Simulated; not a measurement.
# MgCoGe (P1): convergence with smearing width

Aim: find how far smearing width must go before the results for MgCoGe settle, at LDA. This setting moves, with any that are tied to it; all else stays.

Program: an electronic-structure code. These are calculated values, not measurements. Logs are shortened: lines on timing, memory, paths and dates and some standing lists are left out, and cuts for length are marked.

## 1. The cell of the first run

The typed cell holds 6 atoms: a = 3.860 Å, b = 3.860 Å, c = 6.107 Å, α = 90.00°, β = 90.00°, γ = 90.00°.

The cell comes from a database or a generator and needn't be the stable form of this composition.

The cell isn't the ideal one: atoms moved at random, drawn with an rms of 0.05 Å.

## 2. With smearing width 0.3 eV

The input, input.yaml:

```yaml
crystal:
  lattice:
    - [3.85971018, 0.0, 0.0]
    - [0.0, 3.85971018, 0.0]
    - [0.0, 0.0, 6.10747977]
  atoms:
    - { symbol: Ge, position: [0.496775, -0.011731, 0.226634] }
    - { symbol: Ge, position: [0.011825, 0.493729, 0.77768] }
    - { symbol: Co, position: [0.506268, 0.495419, 0.00217], spin: 2.0 }
    - { symbol: Co, position: [0.003949, 0.006515, -0.005373], spin: 2.0 }
    - { symbol: Mg, position: [0.50008, -0.008989, 0.676732] }
    - { symbol: Mg, position: [0.003686, 0.512291, 0.321391] }
hamiltonian:
  xc: lda
  pseudopotentials: { kind: paw }
magnetization:
  spin_polarized: true
kpoints:
  mp_grid: { grid: [5, 5, 3] }
scf:
  occupations: { method: cold, width: 0.3 }
output:
  forces: true
  stress: true
  eigenvalues: true
```

Potentials or basis: built-in PAW.

The run is started by

```bash
$ dft run input.yaml --threads 2 --pin off --max-ram 5632MiB --backend cpu --events-out ev --progress --plain --runs-dir out
```

Standard output:

```text
Warning: RAYON_NUM_THREADS=2 ignored (pool sized by the plan → 2); use --threads N
Engine: dft, aarch64-unknown-linux-gnu
Pseudopotentials: kind: paw
Pseudopotential: Ge, paw, valence charge 14, recommended cutoff 420 eV (normal), Ge.paw
Pseudopotential: Co, paw, valence charge 17, recommended cutoff 420 eV (normal), Co.paw
Pseudopotential: Mg, paw, valence charge 10, recommended cutoff 420 eV (normal), Mg.paw
Functional definition: SPW92
  exchange = slater_x
  correlation = pw_c
Crystal: 6 atoms, lattice volume = 90.985 Å³
Basis set: ecut = 420 eV, 1805 PW (Γ)
Bands: 52, of which v1, the nominal top of the filled ones, is band 41 counted from 1 (40 counted from 0)
Symmetry: 1 space group operations
Space group: P1 (ITA 1), of the structure as read, at distance tolerance 4.5e-5 Å
Magnetic group: BNS 1.1 (UNI 1), of the structure as read, at distance tolerance 4.5e-5 Å
k-points: 38 of 75 (time reversal used)
Non-local potential: Ge, projectors of the file, l = 0: 2, l = 1: 2, l = 2: 3, l = 3: 1
Non-local potential: Co, projectors of the file, l = 0: 3, l = 1: 2, l = 2: 3, l = 3: 1
Non-local potential: Mg, projectors of the file, l = 0: 3, l = 1: 2, l = 2: 1
PAW form: soft (Blöchl's): semilocal exchange-correlation on the pseudo side does not see the compensation charge
PAW frozen core: Ge, regenerated for the run's functional, and the local potential with it (the file was generated under x = pbe(κ = 0.804, μ = 0.2195149727645171), c = pbe(β = 0.06672455060314922))
PAW frozen core: Co, regenerated for the run's functional, and the local potential with it (the file was generated under x = pbe(κ = 0.804, μ = 0.2195149727645171), c = pbe(β = 0.06672455060314922))
PAW frozen core: Mg, regenerated for the run's functional, and the local potential with it (the file was generated under x = pbe(κ = 0.804, μ = 0.2195149727645171), c = pbe(β = 0.06672455060314922))
PAW one-centre angular grid: Ge, 590 points (default); XC on 64 Gauss nodes
PAW one-centre angular grid: Co, 590 points (default); XC on 64 Gauss nodes
PAW one-centre angular grid: Mg, 110 points (default); XC on 64 Gauss nodes
Initial density: superposition of atomic densities (chi_scale 0.1, normalization cell, long waves kept (reshape's long-wave potential 0.06 eV rms))
Starting moments: Σ|m| = 4 μB on 2 of 6 sites
Initial wavefunctions: pseudopotential atomic-orbital guess
Functional: x = slater, c = lda
SCF iter   1: F=—  HF=-22362.278873 eV  |F-HF|=—  |Δ(HF+E_count)|=         —  Δρ=1.54e-1 (↑1.54e-1 ↓6.55e-2)  dr2=5.29e0  dr2_m=9.54e0  M=0.719 μB ∫|m|=0.866 μB  β_m=0.30  ethr=3.10e-3  ⟨swp⟩=6.1  Hψ=13153  notcnv=0
Mixer restart at iter 1: flushing history
preconditioner: auto → Kerker (q_TF=auto, 2.681 Å⁻¹)  [metal: Δε(μ)=0.009 eV  Ē_g=15.784 eV  σ=0.300 eV  W_gap=0.02  n_scr=36 (ndim 8)  ℏωp=27.5 eV  f_vac=0.000  D(μ)=4.14/eV (n_scr^D=36)]
[... 25 lines left out ...]
this state was not tested for a lower state beside it, because cold or Methfessel-Paxton smearing, or corrected tetrahedra, fill the levels in a way that the test cannot read (fill_not_monotonic; see scf.lower_state_search)
SCF converged after 20 iterations
Magnetization: 0.0000 μB (41.0000 up, 41.0000 down)
Absolute magnetization: 0.0000 μB (∫|ρ↑−ρ↓|, with the PAW one-centre terms)
Spin contamination: 0.0000 ħ² per cell (⟨S²⟩ above its minimum at these occupations)
Per-site moments (μB) at R_I (Å): [(-8.689559842979575e-8, 0.9673385371140762), (-1.0517882726986746e-7, 0.9490051764718859), (4.9917322143683045e-6, 0.9673385371140762), (4.811441753015834e-6, 0.9490051764718859), (1.336314802397276e-7, 1.1251555648880744), (1.3730921820963094e-7, 1.116960861085337)]
Free energy (F): -22362.247790 eV
Harris-Foulkes:  -22362.247790 eV  (|F-HF|=4.16e-8)
Internal energy: -22362.204608 eV  (E = F + TS)
E sigma→0 (E₀):  -22362.233396 eV
Entropy (-TS):   -0.043182 eV (-7.197 meV/atom)
Fermi energy:    11.753741 eV
Step filling:    the computed levels leave a gap of 0.0134 eV = 0.0 smearing widths at the electron count; against every level under it full and every level over it empty, smearing changes F+E_penalty+E_count by -9.990 meV and its σ→0 estimate by +4.404 meV
--- Per-component energies (eV) ---
  E_band       = -1499.738000
  E_kinetic    = 1294.196490
  E_local      = -15947.320277  (includes V_loc(G=0)·N_el)
  E_nonlocal   = 1962.288289
  E_hartree    = 6745.394641
  E_xc         = -526.902270
  E_vxc        = -619.194763  (∫ρ·V_xc dr)
  E_paw        = -7335.963876  (= ΣΔE_a)
  E_vpaw       = -1680.476031  (= ΣTr[D̂ρ^β])
  E_aug_tail   = 0.000659  (compensation charges beyond the density's cutoff)
  E_ewald      = -8558.852377
  E_core_change = 4.954112  (= ΣΔE_core)
  E_smearing   = -0.043182  (= −TS)
  E_closure    = 0.000000  (closes the sum)
  Σ components = -22362.247790   (vs F -22362.247790, Δ=0.00e0)
--- Forces (eV/Å), atoms counted from 1 ---
  atom   1  Ge     0.23370640     0.45434104    -0.55994961
  atom   2  Ge    -0.26717777     0.32742619     0.19931569
  atom   3  Co     0.07980029    -0.08853842    -0.04777869
  atom   4  Co    -0.11686853    -0.42496073     0.35728499
  atom   5  Mg     0.12628016     0.02515761     0.21147126
  atom   6  Mg    -0.05574675    -0.29343378    -0.16033825
  max |Σ_I F_I| component: 8.08e-6 eV/Å
--- Stress (GPa, compression-positive) ---
       -4.642353       0.095555       0.330213
        0.095555      -3.944314      -0.800804
        0.330213      -0.800804      -5.017614
  P = ⅓ Tr σ = -4.5348 GPa (-45.348 kbar)
--- Band table (eV; the first three rows and the last of 76) ---
  k-point 0 ↑: bands = ["-82.1556", "-82.1438", "-63.3543", "-63.3500", "-45.9461", "-45.9262", "-45.8841", "-45.8646", "-45.8177", "-45.8044", "-30.7958", "-30.7938", "-30.7911", "-30.7889", "-30.7608", "-30.7540", "-12.5385", "-12.5321", "-12.5253", "-12.5204", "-12.5170", "-12.5156", "-12.5140", "-12.5114", "-12.5037", "-12.5012", "0.3257", "2.6933", "6.0816", "7.7710", "8.6104", "8.6386", "9.0738", "9.7834", "9.8459", "10.3458", "10.3550", "11.0875", "11.1039", "11.2752", "11.7205", "13.1254", "14.6592", "15.0239", "15.1049", "15.2705", "15.8724", "16.4504", "16.7242", "16.7446", "19.4660", "19.8694"]
  k-point 1 ↑: bands = ["-82.1556", "-82.1438", "-63.3543", "-63.3500", "-45.9461", "-45.9262", "-45.8841", "-45.8646", "-45.8177", "-45.8044", "-30.7958", "-30.7938", "-30.7911", "-30.7888", "-30.7607", "-30.7541", "-12.5382", "-12.5324", "-12.5251", "-12.5197", "-12.5163", "-12.5155", "-12.5148", "-12.5123", "-12.5033", "-12.5013", "0.5995", "2.0295", "6.7775", "7.8911", "8.5262", "8.5529", "9.0740", "9.9464", "10.0155", "10.3963", "10.5942", "11.1928", "11.2141", "11.3099", "11.7206", "11.8596", "13.9601", "13.9710", "14.9310", "15.3075", "15.7643", "16.2533", "18.4011", "18.6900", "18.7203", "20.7421"]
  k-point 2 ↑: bands = ["-82.1545", "-82.1449", "-63.3543", "-63.3500", "-45.9406", "-45.9204", "-45.8900", "-45.8699", "-45.8169", "-45.8057", "-30.7964", "-30.7936", "-30.7920", "-30.7890", "-30.7604", "-30.7542", "-12.5361", "-12.5305", "-12.5258", "-12.5203", "-12.5178", "-12.5162", "-12.5145", "-12.5132", "-12.5021", "-12.4999", "0.6811", "2.7964", "6.4698", "7.5645", "8.1178", "8.6991", "8.7351", "9.2581", "9.6852", "10.4081", "10.5492", "10.7063", "10.8446", "11.0661", "12.0979", "12.7621", "12.8703", "14.9520", "15.1785", "15.6980", "16.8663", "17.2491", "17.4474", "18.4252", "18.9875", "20.0054"]
  k-point 37 ↓: bands = ["-82.1513", "-82.1481", "-63.3542", "-63.3500", "-45.9369", "-45.9211", "-45.8903", "-45.8741", "-45.8141", "-45.8085", "-30.7963", "-30.7952", "-30.7918", "-30.7909", "-30.7597", "-30.7545", "-12.5292", "-12.5280", "-12.5256", "-12.5226", "-12.5207", "-12.5184", "-12.5148", "-12.5136", "-12.4985", "-12.4978", "2.1217", "2.7155", "6.3149", "6.6043", "8.1467", "8.6347", "9.0055", "9.4130", "9.4659", "9.7029", "10.3016", "10.4349", "10.6304", "10.6963", "11.5448", "11.9829", "12.6454", "13.0283", "14.7917", "15.1864", "16.1761", "17.3966", "18.3946", "18.6782", "19.3212", "19.8939"]
```

Wall time 38 s (2 threads of Arm Neoverse V2, shared host); peak memory 0.51 GiB.

Results:

```
Free energy            : -22362.2478 eV
Pressure               : -4.5 GPa
Largest force          : 0.758 eV/Å
Band gap on the k mesh : none (metal or under the smearing width)
Net moment             : 0.00 μB per cell
Absolute moment        : 0.00 μB per cell
```

## 3. With smearing width 0.2 eV

Changes to input.yaml since step 2:

```diff
@@ -20,3 +20,3 @@
 scf:
-  occupations: { method: cold, width: 0.3 }
+  occupations: { method: cold, width: 0.2 }
 output:
```

Potentials or basis: built-in PAW.

The run is started by

```bash
$ dft run input.yaml --threads 2 --pin off --max-ram 5632MiB --backend cpu --events-out ev --progress --plain --runs-dir out
```

Run time: 40 s. Hardware: 2 threads of Arm Neoverse V2, shared host; peak memory 0.51 GiB.

What came out:

```
Free energy            : -22362.2357 eV
Pressure               : -4.6 GPa
Largest force          : 0.732 eV/Å
Band gap on the k mesh : none (metal or under the smearing width)
Net moment             : 0.00 μB per cell
Absolute moment        : 0.00 μB per cell
```

## 4. With smearing width 0.15 eV

Changes to input.yaml since step 3:

```diff
@@ -20,3 +20,3 @@
 scf:
-  occupations: { method: cold, width: 0.2 }
+  occupations: { method: cold, width: 0.15 }
 output:
```

The run is started by

```bash
$ dft run input.yaml --threads 2 --pin off --max-ram 5632MiB --backend cpu --events-out ev --progress --plain --runs-dir out
```

It took 39 s on 2 threads of Arm Neoverse V2, shared host; peak memory 0.5 GiB.

What came out:

* Free energy: -22362.2339 eV
* Pressure: -4.6 GPa
* Largest force: 0.729 eV/Å
* Band gap on the k mesh: none (metal or under the smearing width)
* Net moment: 0.00 μB per cell
* Absolute moment: 0.00 μB per cell

## 5. With smearing width 0.1 eV

Changes to input.yaml since step 4:

```diff
@@ -20,3 +20,3 @@
 scf:
-  occupations: { method: cold, width: 0.15 }
+  occupations: { method: cold, width: 0.1 }
 output:
```

The run is started by

```bash
$ dft run input.yaml --threads 2 --pin off --max-ram 5632MiB --backend cpu --events-out ev --progress --plain --runs-dir out
```

Wall time 48 s (2 threads of Arm Neoverse V2, shared host); peak memory 0.5 GiB.

What came out:

```yaml
Free_energy: -22362.2357 eV
Pressure: -4.6 GPa
Largest_force: 0.734 eV/Å
Band_gap_on_the_k_mesh: none (metal or under the smearing width)
Net_moment: 0.00 μB per cell
Absolute_moment: 0.00 μB per cell
```

## 6. With smearing width 0.05 eV

Changes to input.yaml since step 5:

```diff
@@ -20,3 +20,3 @@
 scf:
-  occupations: { method: cold, width: 0.1 }
+  occupations: { method: cold, width: 0.05 }
 output:
```

Potentials or basis: built-in PAW.

The run is started by

```bash
$ dft run input.yaml --threads 2 --pin off --max-ram 5632MiB --backend cpu --events-out ev --progress --plain --runs-dir out
```

Run time: 53 s. Hardware: 2 threads of Arm Neoverse V2, shared host; peak memory 0.51 GiB.

It converged, with:

| Property | Result |
| --- | --- |
| Free energy | -22362.2378 eV |
| Pressure | -4.6 GPa |
| Largest force | 0.751 eV/Å |
| Band gap on the k mesh | none (metal or under the smearing width) |
| Net moment | 0.00 μB per cell |
| Absolute moment | 0.00 μB per cell |

## 7. With smearing width 0.025 eV

Changes to input.yaml since step 6:

```diff
@@ -20,3 +20,3 @@
 scf:
-  occupations: { method: cold, width: 0.05 }
+  occupations: { method: cold, width: 0.025 }
 output:
```

The run is started by

```bash
$ dft run input.yaml --threads 2 --pin off --max-ram 5632MiB --backend cpu --events-out ev --progress --plain --runs-dir out
```

Run time: 43 s. Hardware: 2 threads of Arm Neoverse V2, shared host; peak memory 0.5 GiB.

The run converged. Its results:

```
Free energy            : -22362.2377 eV
Pressure               : -4.5 GPa
Largest force          : 0.750 eV/Å
Band gap on the k mesh : none (metal or under the smearing width)
Net moment             : 0.07 μB per cell
Absolute moment        : 0.08 μB per cell
Site moments           : Ge -0.00; Co +0.03; Mg +0.00 μB
```

## 8. With smearing width 0.01 eV

Changes to input.yaml since step 7:

```diff
@@ -20,3 +20,3 @@
 scf:
-  occupations: { method: cold, width: 0.025 }
+  occupations: { method: cold, width: 0.01 }
 output:
```

The run is started by

```bash
$ dft run input.yaml --threads 2 --pin off --max-ram 5632MiB --backend cpu --events-out ev --progress --plain --runs-dir out
```

It took 58 s on 2 threads of Arm Neoverse V2, shared host; peak memory 0.49 GiB.

Results (log left out):

```
Free energy            : -22362.2375 eV
Pressure               : -4.5 GPa
Largest force          : 0.746 eV/Å
Band gap on the k mesh : none (metal or under the smearing width)
Net moment             : -0.07 μB per cell
Absolute moment        : 0.09 μB per cell
Site moments           : Ge +0.00; Co -0.03; Mg -0.00 μB
```

## 9. With smearing width 0.005 eV

Changes to input.yaml since step 8:

```diff
@@ -20,3 +20,3 @@
 scf:
-  occupations: { method: cold, width: 0.01 }
+  occupations: { method: cold, width: 0.005 }
 output:
```

Potentials or basis: built-in PAW.

The run is started by

```bash
$ dft run input.yaml --threads 2 --pin off --max-ram 5632MiB --backend cpu --events-out ev --progress --plain --runs-dir out
```

It took 65 s on 2 threads of Arm Neoverse V2, shared host; peak memory 0.5 GiB.

It converged, with:

* Free energy: -22362.2375 eV
* Pressure: -4.6 GPa
* Largest force: 0.741 eV/Å
* Band gap on the k mesh: none (metal or under the smearing width)
* Net moment: 0.08 μB per cell
* Absolute moment: 0.10 μB per cell
* Site moments: Ge -0.00; Co +0.04; Mg +0.00 μB

## 10. Summary

```csv
smearing width,"energy less the tightest run, at zero smearing (meV/atom)",pressure (GPa),largest force (eV/Å),absolute moment (μB),SCF cycles,CPU time (s),peak memory (GiB)
0.3 eV,0.69,-4.53,0.758,0.00,20,75,0.51
0.2 eV,1.12,-4.58,0.732,0.00,22,80,0.51
0.15 eV,0.57,-4.60,0.729,0.00,20,77,0.5
0.1 eV,0.01,-4.60,0.734,0.00,24,95,0.5
0.05 eV,-0.05,-4.56,0.751,0.00,27,110,0.51
0.025 eV,-0.01,-4.55,0.750,0.08,24,86,0.5
0.01 eV,0.00,-4.55,0.746,0.09,25,110,0.49
0.005 eV,0.00,-4.56,0.741,0.10,34,130,0.5
```

Against the tightest run, the energy stays within 1 meV/atom from 0.15 eV on; the pressure stays within 0.1 GPa from 0.3 eV on; the absolute moment stays within 0.02 μB from 0.025 eV on. Not settled before the last step: the largest force (to 0.005 eV/Å). Narrower smearing needs a denser k mesh, so at a fixed mesh the narrowest width isn't the most accurate. The tightest run that finished is the yardstick and may itself not be fully converged.

Caveats: the PAW data sets come from PBE, with cores solved anew for the run's functional, which leaves a small shift of forces and pressure; the starting moments weren't kept.
